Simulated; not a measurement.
# F on a Ta(100) slab cut from the Fm-3m phase: a line through a two-coordinate scan, part 2 of 2

Aim: follow the energy of F on a Ta(100) slab cut from the Fm-3m phase (3 atoms of substrate and one adsorbate in a 1 × 1 cell) along one coordinate, height of F4 above the plane of Ta3, with the other held at position of F4 along the diagonal of the surface cell, from above Ta3 = 1.58 Å.

DFT PBE, scalar-relativistic, plane waves, PAW. Earlier steps stand in the parts before.

### Step 5. Point (1.58 Å, 1.92 Å)

input.yaml

```yaml
crystal:
  lattice:
    - [2.9861803524, 0.0, 0.0]
    - [0.0, 2.9861803524, 0.0]
    - [0.0, 0.0, 21.1753827898]
  atoms:
    - { symbol: Ta, position: [0.5, 0.5, 0.1888985923] }
    - { symbol: Ta, position: [0.0, 0.0, 0.2874985452] }
    - { symbol: Ta, position: [0.5, 0.5, 0.3860795751] }
    - { symbol: F, position: [0.875, 0.875, 0.4767508994], spin: 1.0 }
basis:
  ecutwfc: 420
kpoints:
  mp_grid: { grid: [9, 9, 1] }
hamiltonian:
  xc: pbe
  pseudopotentials: { kind: paw, paw: { folder: soft_1 } }
scf:
  occupations: { method: gaussian, width: 0.1 }
output:
  forces: true
  eigenvalues: true
  populations: true
magnetization:
  spin_polarized: true
efield:
  axis: 3
  dipole_correction: true
  ramp_width: 0.04
```

Run with:

```
$ dft run input.yaml --threads 1 --pin off --max-ram 3072MiB --backend cpu --events-out ev --progress --plain --runs-dir out
```

What it wrote, shortened:

```text
Warning: RAYON_NUM_THREADS=1 ignored (pool sized by the plan → 1); use --threads N
[...]
Pseudopotentials: kind: paw
Pseudopotential: Ta, paw, valence charge 13, recommended cutoff 420 eV (normal), <dir>
Pseudopotential: F, paw, valence charge 7, recommended cutoff 420 eV (normal), <dir>
Functional definition: PBE
[...]
Crystal: 4 atoms, lattice volume = 188.827 Å³
Basis set: ecut = 420 eV, 3555 PW (Γ), exchange–correlation on 40×40×288 points (8 copies of the dense FFT grid, shifted against one another)
Bands: 29, of which v1, the nominal top of the filled ones, is band 23 counted from 1 (22 counted from 0)
Symmetry: 2 space group operations
k-points: 25 of 81 (time reversal used)
[...]
Starting moments: Σ|m| = 1 μB on 1 of 4 sites
[...]
SCF iter   1: F=—  HF=-30606.648525 eV  |F-HF|=—  |Δ(HF+E_count)|=         —  Δρ=4.25e-2 (↑2.41e-2 ↓4.25e-2)  dr2=2.10e1  dr2_m=1.07e0  M=0.004 μB ∫|m|=0.141 μB  β_m=0.30  ethr=3.10e-3  p=-0.000 e·Å  D=-1.07e-6 V/Å  ΔV_dip=0.00 eV  dr2_dipole=2.32e0  V_vac-E_F(+/−)=6.69/6.69 eV  ⟨swp⟩=7.0 [...]
WARN: the starting moments were not kept: the SCF closed with an absolute magnetisation of 1.4e-5 μB, where they sum to 1 μB in size (1 site). That is at most 0.1 of that sum. Measured as dr2_m measures the in/out step, that magnetisation stands 1.6e-11 eV from none, at or under the [...]
Per-site moments (μB) at R_I (Å): [(-2.1661368111869606e-6, 1.2249186277814679), (1.9418640823031937e-6, 1.2248024163558766), (-3.994967799867152e-6, 1.026651348987733), (3.651451464932775e-7, 1.026651348987733)]
Free energy (F): -30605.137555 eV
[...]
E sigma→0 (E₀):  -30605.133263 eV
Entropy (-TS):   -0.008583 eV (-2.146 meV/atom)
Fermi energy:    1.428332 eV
Dipole field:    D = -0.176702 V/Å  (p = -0.184392 e·Å, saw-weighted, corrected)
Work function:   Φ+ = 8.3586 eV   Φ− = 4.6168 eV
Levels:          The Fermi level and band energies are counted from a zero that moves with the ramp; work functions are not
[...]
--- Forces (eV/Å), atoms counted from 1 ---
  atom   1  Ta     0.01382474     0.01382474     0.16815327
  atom   2  Ta    -0.08233529    -0.08233529    -0.47593319
  atom   3  Ta     0.70976921     0.70976921     3.31722749
  atom   4  F     -0.64126047    -0.64126047    -3.00944528
[...]
--- Band table (eV; the first three rows and the last of 50) ---
[...]
--- Löwdin populations: 4 sites ---
  site symbol       q [e]    m [muB]
     0     Ta     12.9649    -0.0000
     1     Ta     12.7808     0.0000
     2     Ta     12.4077    -0.0000
     3      F      7.4785     0.0000
  spilling = 0.008004 (of n_electrons = 46.000000)
```

Run time: 79 s. Hardware: 1 thread of Intel Xeon at 2.50GHz (Skylake/Cascade Lake), shared host; peak memory 0.52 GiB.

This gives work function 8.36 eV (top face), 4.62 eV (bottom face); gap on the mesh 0.15 eV, too small against the smearing to count; dipole along +c -0.184 e·Å per cell.

### Step 6. Grid point (1.58 Å, 2.83 Å)

Edit input.yaml of step 5 so:

```diff
@@ -9,3 +9,3 @@
     - { symbol: Ta, position: [0.5, 0.5, 0.3860795751] }
-    - { symbol: F, position: [0.875, 0.875, 0.4767508994], spin: 1.0 }
+    - { symbol: F, position: [0.875, 0.875, 0.5197253291], spin: 1.0 }
 basis:
```

Run with:

```
$ dft run input.yaml --threads 1 --pin off --max-ram 3072MiB --backend cpu --events-out ev --progress --plain --runs-dir out
```

What it wrote, shortened:

```text
Warning: RAYON_NUM_THREADS=1 ignored (pool sized by the plan → 1); use --threads N
[...]
[... 4 set-up lines as earlier in the session ...]
[...]
Crystal: 4 atoms, lattice volume = 188.827 Å³
Basis set: ecut = 420 eV, 3555 PW (Γ), exchange–correlation on 40×40×288 points (8 copies of the dense FFT grid, shifted against one another)
Bands: 29, of which v1, the nominal top of the filled ones, is band 23 counted from 1 (22 counted from 0)
[... 1 set-up line as earlier in the session ...]
k-points: 25 of 81 (time reversal used)
[...]
Starting moments: Σ|m| = 1 μB on 1 of 4 sites
[...]
Free energy (F): -30602.398908 eV
[...]
E sigma→0 (E₀):  -30602.385457 eV
Entropy (-TS):   -0.026904 eV (-6.726 meV/atom)
Fermi energy:    0.767346 eV
Dipole field:    D = -0.277982 V/Å  (p = -0.290081 e·Å, saw-weighted, corrected)
Work function:   Φ+ = 10.3672 eV   Φ− = 4.4809 eV
Levels:          The Fermi level and band energies are counted from a zero that moves with the ramp; work functions are not
[...]
--- Forces (eV/Å), atoms counted from 1 ---
  atom   1  Ta    -0.00192562    -0.00192562     0.12454205
  atom   2  Ta    -0.03759879    -0.03759879    -0.28806620
  atom   3  Ta     0.20053693     0.20053693     2.14212942
  atom   4  F     -0.16101544    -0.16101544    -1.97860333
[...]
--- Band table (eV; the first three rows and the last of 50) ---
[...]
--- Löwdin populations: 4 sites ---
  site symbol       q [e]    m [muB]
     0     Ta     12.9513    -0.0164
     1     Ta     12.7742    -0.0050
     2     Ta     12.6162    -0.0518
     3      F      7.3026     0.4242
  spilling = 0.007732 (of n_electrons = 46.000000)
```

Run time: 86 s. Hardware: 1 thread of Intel Xeon at 2.50GHz (Skylake/Cascade Lake), shared host; peak memory 0.52 GiB.

Read from this run: work function 10.37 eV (top face), 4.48 eV (bottom face); dipole along +c -0.290 e·Å per cell.

### Step 7. The run at (1.58 Å, 3.33 Å)

Edit input.yaml of step 6 so:

```diff
@@ -9,3 +9,3 @@
     - { symbol: Ta, position: [0.5, 0.5, 0.3860795751] }
-    - { symbol: F, position: [0.875, 0.875, 0.5197253291], spin: 1.0 }
+    - { symbol: F, position: [0.875, 0.875, 0.5433376532], spin: 1.0 }
 basis:
```

Run with:

```
$ dft run input.yaml --threads 1 --pin off --max-ram 3072MiB --backend cpu --events-out ev --progress --plain --runs-dir out
```

What it wrote, shortened:

```text
Warning: RAYON_NUM_THREADS=1 ignored (pool sized by the plan → 1); use --threads N
[...]
[... 4 set-up lines as earlier in the session ...]
[...]
Crystal: 4 atoms, lattice volume = 188.827 Å³
Basis set: ecut = 420 eV, 3555 PW (Γ), exchange–correlation on 40×40×288 points (8 copies of the dense FFT grid, shifted against one another)
Bands: 29, of which v1, the nominal top of the filled ones, is band 23 counted from 1 (22 counted from 0)
[... 1 set-up line as earlier in the session ...]
k-points: 25 of 81 (time reversal used)
[...]
Starting moments: Σ|m| = 1 μB on 1 of 4 sites
[...]
Free energy (F): -30601.699333 eV
[...]
E sigma→0 (E₀):  -30601.685747 eV
Entropy (-TS):   -0.027173 eV (-6.793 meV/atom)
Fermi energy:    0.789562 eV
Dipole field:    D = -0.279782 V/Å  (p = -0.291959 e·Å, saw-weighted, corrected)
Work function:   Φ+ = 10.4026 eV   Φ− = 4.4780 eV
Levels:          The Fermi level and band energies are counted from a zero that moves with the ramp; work functions are not
[...]
--- Forces (eV/Å), atoms counted from 1 ---
  atom   1  Ta    -0.00057568    -0.00057568     0.12593091
  atom   2  Ta    -0.01768089    -0.01768089    -0.15297320
  atom   3  Ta     0.07173230     0.07173230     0.97682046
  atom   4  F     -0.05347744    -0.05347744    -0.94981929
[...]
--- Band table (eV; the first three rows and the last of 50) ---
[...]
--- Löwdin populations: 4 sites ---
  site symbol       q [e]    m [muB]
     0     Ta     12.9397     0.0002
     1     Ta     12.7681    -0.0104
     2     Ta     12.7180     0.0275
     3      F      7.2250     0.6793
  spilling = 0.007592 (of n_electrons = 46.000000)
```

It took 84 s on 1 thread of Intel Xeon at 2.50GHz (Skylake/Cascade Lake), shared host; peak memory 0.51 GiB.

Read from this run: work function 10.40 eV (top face), 4.48 eV (bottom face); dipole along +c -0.292 e·Å per cell.

### Step 8. Grid point (1.58 Å, 4.03 Å)

Edit input.yaml of step 7 so:

```diff
@@ -9,3 +9,3 @@
     - { symbol: Ta, position: [0.5, 0.5, 0.3860795751] }
-    - { symbol: F, position: [0.875, 0.875, 0.5433376532], spin: 1.0 }
+    - { symbol: F, position: [0.875, 0.875, 0.5763949068], spin: 1.0 }
 basis:
```

Run with:

```
$ dft run input.yaml --threads 1 --pin off --max-ram 3072MiB --backend cpu --events-out ev --progress --plain --runs-dir out
```

What it wrote, shortened:

```text
Warning: RAYON_NUM_THREADS=1 ignored (pool sized by the plan → 1); use --threads N
[...]
[... 4 set-up lines as earlier in the session ...]
[...]
Crystal: 4 atoms, lattice volume = 188.827 Å³
Basis set: ecut = 420 eV, 3555 PW (Γ), exchange–correlation on 40×40×288 points (8 copies of the dense FFT grid, shifted against one another)
Bands: 29, of which v1, the nominal top of the filled ones, is band 23 counted from 1 (22 counted from 0)
[... 1 set-up line as earlier in the session ...]
k-points: 25 of 81 (time reversal used)
[...]
Starting moments: Σ|m| = 1 μB on 1 of 4 sites
[...]
SCF iter   1: F=—  HF=-30603.456349 eV  |F-HF|=—  |Δ(HF+E_count)|=         —  Δρ=4.96e-2 (↑2.05e-2 ↓4.96e-2)  dr2=3.12e1  dr2_m=8.37e-1  M=0.111 μB ∫|m|=0.197 μB  β_m=0.34  ethr=3.10e-3  p=0.000 e·Å  D=1.94e-6 V/Å  ΔV_dip=-0.00 eV  dr2_dipole=1.30e1  V_vac-E_F(+/−)=6.66/6.66 eV  ⟨swp⟩=7.0 [...]
WARN: efield: at this solve's end the planar-averaged density reaches 1.92e-5 e/Å³ inside the ramp window [0.8154, 0.9499] (bound 1e-5 e/Å³); by the running means of the window's planes the mean density over a ramp is at most 1.79e-5 e/Å³, which is held to the bound (the quickstart, § The [...]
E sigma→0 (E₀):  -30601.257343 eV
Entropy (-TS):   -0.030001 eV (-7.500 meV/atom)
Fermi energy:    0.770930 eV
Dipole field:    D = -0.281380 V/Å  (p = -0.293626 e·Å, saw-weighted, corrected)
Work function:   Φ+ = 10.4815 eV   Φ− = 4.5231 eV
Levels:          The Fermi level and band energies are counted from a zero that moves with the ramp; work functions are not
Vacuum region:   at the solve's end the planar-averaged density reaches 1.92e-5 e/Å³ inside the ramp window [0.8154, 0.9499] (bound 1e-5 e/Å³); by the running means of the window's planes the mean density over a ramp is at most 1.79e-5 e/Å³, which is held to the bound (the quickstart, § [...]
--- Forces (eV/Å), atoms counted from 1 ---
  atom   1  Ta     0.00002782     0.00002782     0.06106098
  atom   2  Ta    -0.00327496    -0.00327496    -0.01210051
  atom   3  Ta     0.01273056     0.01273056     0.31974269
  atom   4  F     -0.00948407    -0.00948407    -0.36864233
[...]
--- Band table (eV; the first three rows and the last of 50) ---
[...]
--- Löwdin populations: 4 sites ---
  site symbol       q [e]    m [muB]
     0     Ta     12.9350     0.0105
     1     Ta     12.7663    -0.0005
     2     Ta     12.7987     0.0207
     3      F      7.1577     0.8184
  spilling = 0.007441 (of n_electrons = 46.000000)
```

It took 79 s on 1 thread of Intel Xeon at 2.50GHz (Skylake/Cascade Lake), shared host; peak memory 0.52 GiB.

Read from this run: work function 10.48 eV (top face), 4.52 eV (bottom face); dipole along +c -0.294 e·Å per cell.

### Step 9. What came out

What follows sums up all 2 parts.

| height of F4 above the plane of Ta3 (Å) | step | energy (eV) | slope (eV per Å) | band gap on the k-mesh (eV) | magnetic moment (μB per cell) | dipole moment (e·Å) |
| --- | --- | --- | --- | --- | --- | --- |
| 1.41 | 3 | 0.00 | −0.21 | 0.172 | 0.00 | −0.02 |
| 1.92 | 5 | 0.86 | 3.01 | 0.146 | 0.00 | −0.18 |
| 2.43 | – | 2.55 | 3.23 | 0.083 | 0.00 | −0.28 |
| 2.83 | 6 | 3.60 | 1.98 | 0.000 | 0.34 | −0.29 |
| 3.33 | 7 | 4.30 | 0.95 | 0.000 | 0.69 | −0.29 |
| 4.03 | 8 | 4.72 | 0.37 | 0.000 | 0.85 | −0.29 |

Energies count from the lowest point of the line. Rows without a step come from runs not printed here or follow by symmetry. Slopes come from the forces (and the stress, where the cell changes), not from differences of energies.

| run | outcome |
| --- | --- |
| step 4, run with occupations.method fermi_dirac, occupations.width 0.025, ecutwfc left out (against step 3) | -0.3 meV/atom |

The lowest point computed is at the end of the line, 1.41 Å, but the slope there points inward, so the minimum lies between it and the next point. The highest point computed, at 4.03 Å, lies 4.72 eV above the lowest. This is one cut through a surface in two coordinates; the map's lowest point lies off it. The host is rigid and the atom is kept to this plane, so wells and barriers of the map are not those of diffusion. The gap on the mesh closes on part of the grid. Spin-orbit coupling is left out, which matters for the bands of Ta.
